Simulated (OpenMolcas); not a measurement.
**Pt⁶⁺ among point charges: CASSCF and CASPT2 levels and susceptibility**

Aim: the splitting of the states of Pt⁶⁺ in the field of 6 point charges, its lowest levels with spin-orbit coupling and its magnetic susceptibility.

Program: OpenMolcas 26.06. Level of theory: state-averaged CASSCF and CASPT2, spin-orbit coupling by RASSI with atomic mean-field integrals. These are calculated values, not measurements, unless marked.

## 1. What is computed

* Species: Pt⁶⁺ (platinum, Z = 78, 72 electrons)
* Basis: ANO-RCC-VDZP [7s6p4d2f], 59 functions
* Scalar Hamiltonian: DKH2, point nucleus
* Inactive shells: 1s 2s 2p 3s 3p 3d 4s 4p 4d 4f 5s 5p
* Active space: 4 electrons in 5 orbitals (5d)
* Some configurations of this space: 5d⁴
* Orbitals: optimised for each spin and parity, averaged over all roots

Outer shells as boxes (Hund's rule):

5d4
```
5d [↑ ][↑ ][↑ ][↑ ][  ]
```

The ion sits among 6 point charges of -1 e arranged as a tetragonal octahedron (D4h), 1.99 Å from the ion, with the axial distance 2.308 Å.

The work runs as a chain of OpenMolcas steps in one folder; each step below is one input file. Labels, J, g values, rates, χT and fits are worked out afterwards by a script from the matrices that RASSI stores. The input lists half of the charges; inversion (Group=XYZ) makes the rest.

## 2. GATEWAY and SEWARD: basis and integrals

File a.inp:

```
&GATEWAY
Coord
1

Pt 0.0 0.0 0.0
Basis=ANO-RCC-VDZP
Group=XYZ
NoMove
AngMom=0.0 0.0 0.0
AMFI
XField
3 Angstrom 0
1.990000 0.000000 0.000000 -1.000000
0.000000 1.990000 0.000000 -1.000000
0.000000 0.000000 2.308400 -1.000000
&SEWARD
```

On the command line:

```sh
OMP_NUM_THREADS=1 MOLCAS_MEM=1689 MOLCAS_PROJECT=a pymolcas a.inp > a.log
```

Output:

```text
Basis set label: PT.ANO-RCC...7S6P4D2F.

      Electronic valence basis set:
      ------------------
      Associated Effective Charge  78.000000 au
      Associated Actual Charge     78.000000 au
      Nuclear Model: Point charge

      Shell  nPrim  nBasis  Cartesian Spherical Contaminant
         s      24       7        X
         p      21       6        X
         d      15       4                 X
         f      11       2                 X
                  Relativistic Douglas-Kroll-Hess integrals:
                    - DKH order of Hamiltonian: 2
                    - DKH order of Properties : 0
                  Atomic mean-field integrals
```

## 3. CASSCF: quintets of even parity, 5 roots

File a.inp:

```
&RASSCF
FileOrb=start.orb
Symmetry=1
Spin=5
nActEl=4 0 0
Inactive=15 19
Ras2=5 0
CIRoot=5 5 1
SDav=5
CIMx=300
Iter=120 100
PrWF=0.3
OrbListing=Nothing
MaxOrb=0
>>> COPY $Project.JobIph JOB001
```

start.orb holds the contracted functions of the basis, ordered by shell, or the orbitals of the step before.

Output, shortened:

```text
[...]
      Number of active orbitals                  5
[...]
      Spin quantum number                      2.0
[...]
      Active orbitals                            5   0
[...]
      Number of CSFs                             5
      Number of root(s) required                 5
[...]
      Convergence after  7 iterations
[...]
      Natural orbitals and occupation numbers for root  1
      sym 1:   1.000000   1.000000   1.000000   1.000000  -0.000000
      Natural orbitals and occupation numbers for root  2
      sym 1:  -0.000000   1.000000   1.000000   1.000000   1.000000
      Natural orbitals and occupation numbers for root  3
      sym 1:   1.000000   1.000000   0.000000   1.000000   1.000000
::    RASSCF root number  1 Total energy: -18396.65403080
::    RASSCF root number  2 Total energy: -18396.63965307
::    RASSCF root number  3 Total energy: -18396.63686019
::    RASSCF root number  4 Total energy: -18396.63053658
::    RASSCF root number  5 Total energy: -18396.63053658
```

## 4. Reference wave functions, triplets of even parity, 45 roots

File a.inp:

```
&RASSCF
FileOrb=start.orb
Symmetry=1
Spin=3
nActEl=4 0 0
Inactive=15 19
Ras2=5 0
CIRoot=45 45 1
SDav=45
CIMx=300
Iter=120 100
PrWF=0.3
OrbListing=Nothing
MaxOrb=0
>>> COPY $Project.JobIph JOB002
```

Output, shortened:

```text
[...]
      Number of active orbitals                  5
[...]
      Spin quantum number                      1.0
[...]
      Active orbitals                            5   0
[...]
      Number of CSFs                            45
      Number of root(s) required                45
[...]
      Convergence after  7 iterations
[...]
      Natural orbitals and occupation numbers for root  1
      sym 1:   1.002729   1.564654   0.342535   0.990303   0.099778
      Natural orbitals and occupation numbers for root  2
      sym 1:   0.990303   1.002729   0.099778   1.564654   0.342535
      Natural orbitals and occupation numbers for root  3
      sym 1:   1.307574   0.989160   0.068892   0.989160   0.645214
::    RASSCF root number  1 Total energy: -18396.55682970
::    RASSCF root number  2 Total energy: -18396.55682970
::    RASSCF root number  3 Total energy: -18396.55479937
[...]
::    RASSCF root number 27 Total energy: -18396.51607194
::    RASSCF root number 28 Total energy: -18396.51276506
::    RASSCF root number 29 Total energy: -18396.51039237
::    RASSCF root number 30 Total energy: -18396.51039237
```

## 5. Reference wave functions, singlets of even parity, 50 roots

File a.inp:

```
&RASSCF
FileOrb=start.orb
Symmetry=1
Spin=1
nActEl=4 0 0
Inactive=15 19
Ras2=5 0
CIRoot=50 50 1
SDav=50
CIMx=300
Iter=120 100
PrWF=0.3
OrbListing=Nothing
MaxOrb=0
>>> COPY $Project.JobIph JOB003
```

Output, shortened:

```text
[...]
      Number of active orbitals                  5
[...]
      Spin quantum number                      0.0
[...]
      Active orbitals                            5   0
[...]
      Number of CSFs                            50
      Number of root(s) required                50
[...]
      Convergence after  6 iterations
[...]
      Natural orbitals and occupation numbers for root  1
      sym 1:   0.810764   1.284675   0.162397   1.284675   0.457488
      Natural orbitals and occupation numbers for root  2
      sym 1:   0.958460   1.390085   0.038836   1.034351   0.578267
      Natural orbitals and occupation numbers for root  3
      sym 1:   0.958460   1.034351   0.578267   1.390085   0.038836
::    RASSCF root number  1 Total energy: -18396.51118418
::    RASSCF root number  2 Total energy: -18396.51074010
::    RASSCF root number  3 Total energy: -18396.51074010
[...]
::    RASSCF root number 27 Total energy: -18396.45095701
::    RASSCF root number 28 Total energy: -18396.44716781
::    RASSCF root number 29 Total energy: -18396.43599719
::    RASSCF root number 30 Total energy: -18396.43437882
```

## 6. RASSI: spin-orbit coupling between the states

File a.inp:

```
&RASSI
NrOfJobIphs=3 5 45 50
1 2 3 4 5
1 2 3 4 5 6 7 8 9 10 11 12 13 14 15 16 17 18 19 20 21 22 23 24 25 26 27
28 29 30 31 32 33 34 35 36 37 38 39 40 41 42 43 44 45
1 2 3 4 5 6 7 8 9 10 11 12 13 14 15 16 17 18 19 20 21 22 23 24 25 26 27
28 29 30 31 32 33 34 35 36 37 38 39 40 41 42 43 44 45 46 47 48 49 50
IphNames
JOB001
JOB002
JOB003
EJob
SpinOrbit
DIPRint=1.0
SOCoupling=1000.0
Subsets=2
Property=9
'ANGMOM' 1 'ANGMOM' 2 'ANGMOM' 3 'MLTPL  1' 1 'MLTPL  1' 2 'MLTPL  1' 3
'AMFI' 1 'AMFI' 2 'AMFI' 3
SOProperty=3
'ANGMOM' 1 'ANGMOM' 2 'ANGMOM' 3
```

On the command line:

```sh
OMP_NUM_THREADS=1 MOLCAS_MEM=1689 MOLCAS_PROJECT=a pymolcas a.inp > a.log
```

Output, shortened:

```text
SPIN-FREE ENERGIES:
  (Shifted by EMIN (a.u.) =     -18396.6540307988)
 SF State       Relative EMIN(au)   Rel lowest level(eV)    D:o, cm**(-1)      L_eff
     1             0.0000000000        0.0000000000              0.0000         2.0
     2             0.0143777326        0.3912380341           3155.5476         2.0
     3             0.0171706040        0.4672359380           3768.5120         2.0
     4             0.0234942200        0.6393102943           5156.3853         2.0
     5             0.0234942200        0.6393102943           5156.3853         2.0
     6             0.0972011012        2.6449767077          21333.1758         4.6
     7             0.0972011012        2.6449767077          21333.1758         4.6
     8             0.0992314308        2.7002247919          21778.7817         4.7
     9             0.1002472979        2.7278679426          22001.7387         4.9
    10             0.1058661193        2.8807638637          23234.9275         4.9
[...]
Eigenvalues of complex Hamiltonian:
   -----------------------------------
  (Shifted by EMIN (a.u.) =     -18396.6540307988)
 SO State       Relative EMIN(au)   Rel lowest level(eV)    D:o, cm**(-1)     J-value
     1            -0.0881757176        0.0000000000              0.0000         0.1
     2            -0.0589115188        0.7963194164           6422.7492         1.1
     3            -0.0517784865        0.9904191118           7988.2689         0.7
     4            -0.0517784865        0.9904191121           7988.2689         0.7
     5            -0.0294858540        1.5970325461          12880.9362         1.4
     6            -0.0286244917        1.6204714091          13069.9833         2.0
     7            -0.0265175200        1.6778050306          13532.4102         1.9
     8            -0.0265175200        1.6778050303          13532.4102         1.9
     9            -0.0216003376        1.8116083788          14611.6070         1.1
    10            -0.0085783894        2.1659536406          17469.5943         2.3
    11            -0.0081196447        2.1784367206          17570.2771         1.8
[...]
```

These steps: 30 s of run time, 1 thread of Arm Neoverse V1, shared host.

States without spin-orbit coupling:

| state | degeneracy | E (cm-1) | free-ion L (%) |
| --- | --- | --- | --- |
| 5B1 | 1 | 0 | D (100) |
| 5B2 | 1 | 3156 | D (100) |
| 5A1 | 1 | 3769 | D (100) |
| 5E | 2 | 5156 | D (100) |
| 3E | 2 | 21333 | H (76) |
| 3A2 | 1 | 21779 | H (84) |
| 3B1 | 1 | 22002 | H (89) |
| 3A1 | 1 | 23235 | H (90) |
| 3E | 2 | 23958 | H (77) |
| 3A2 | 1 | 24469 | H (60) |
| 3B2 | 1 | 24472 | H (94) |
| 3E | 2 | 24645 | H (55) |
| 3A2 | 1 | 25804 | G (34) |
| 3B1 | 1 | 26029 | F (91) |
| 3E | 2 | 26321 | H (45) |
| 3B2 | 1 | 26854 | F (83) |
| 3E | 2 | 27691 | F (73) |
| 3A1 | 1 | 27844 | G (88) |
| 3E | 2 | 28671 | G (71) |
| 3B1 | 1 | 28904 | G (82) |
| 3A2 | 1 | 29064 | F (46) |
| 3A1 | 1 | 29341 | G (100) |
| 3E | 2 | 29908 | G (45) |
| 3A2 | 1 | 30278 | G (49) |

With spin-orbit coupling:

```tsv
E (cm-1)	Degeneracy	Label	2S+1	g
0.0	1	A1	5	
6423	1	A2	5	
7988	2	E	5	0.00 0.00 2.24
12881	1	B1	5	
13070	1	A1	5	
13532	2	E	5	0.00 0.00 2.24
14612	1	B2	5	
17470	1	B1	5	
17570	2	E	5	0.00 0.00 6.33
18318	1	B2	5	
18916	1	A2	5	
19010	2	E	5	0.00 0.00 2.67
19761	1	A1	5	
20016	1	A2	5	
20994	1	B2	5	
21108	2	E	5	0.00 0.00 1.02
21131	1	A1	5	
21237	1	B1	5	
21429	2	E	5	0.00 0.00 7.01
28186	1	A1	3	
29915	2	E	3	0.00 0.00 4.95
30150	1	B2	3	
30563	1	B1	3	
30579	1	A1	3
```

The table of states holds 24 of 76 computed; the rest, higher up, is left out. Principal g values are given for doublets only; a zero marks a field direction without first-order Zeeman splitting.

Powder χT (cm³ K/mol): 0.00 at 2 K, 0.00 at 5 K, 0.00 at 10 K, 0.00 at 20 K, 0.01 at 50 K, 0.01 at 100 K, 0.02 at 150 K, 0.02 at 200 K, 0.03 at 250 K, 0.03 at 300 K.

Orbitals of the lowest block (energies include the constant potential of the surroundings):

| shell | space | energy (hartree) | mean occupation | ⟨r²⟩ (bohr²) |
| --- | --- | --- | --- | --- |
| 1s | inactive | -2891.9095 | 2.000 | 0.000375 |
| 2s | inactive | -515.3198 | 2.000 | 0.00612 |
| 2p | inactive | -449.0859 | 6.000 | 0.00512 |
| 3s | inactive | -124.8042 | 2.000 | 0.0398 |
| 3p | inactive | -105.0564 | 6.000 | 0.0407 |
| 3d | inactive | -82.5497 | 10.000 | 0.0340 |
| 4s | inactive | -29.4392 | 2.000 | 0.195 |
| 4p | inactive | -22.8106 | 6.000 | 0.220 |
| 4d | inactive | -14.3780 | 10.000 | 0.253 |
| 4f | inactive | -5.0180 | 14.000 | 0.314 |
| 5s | inactive | -5.9757 | 2.000 | 1.03 |
| 5p | inactive | -4.0505 | 6.000 | 1.28 |
| 5d | RAS2 |  | 4.000 | 2.02 |

[end of part 1 of 2]
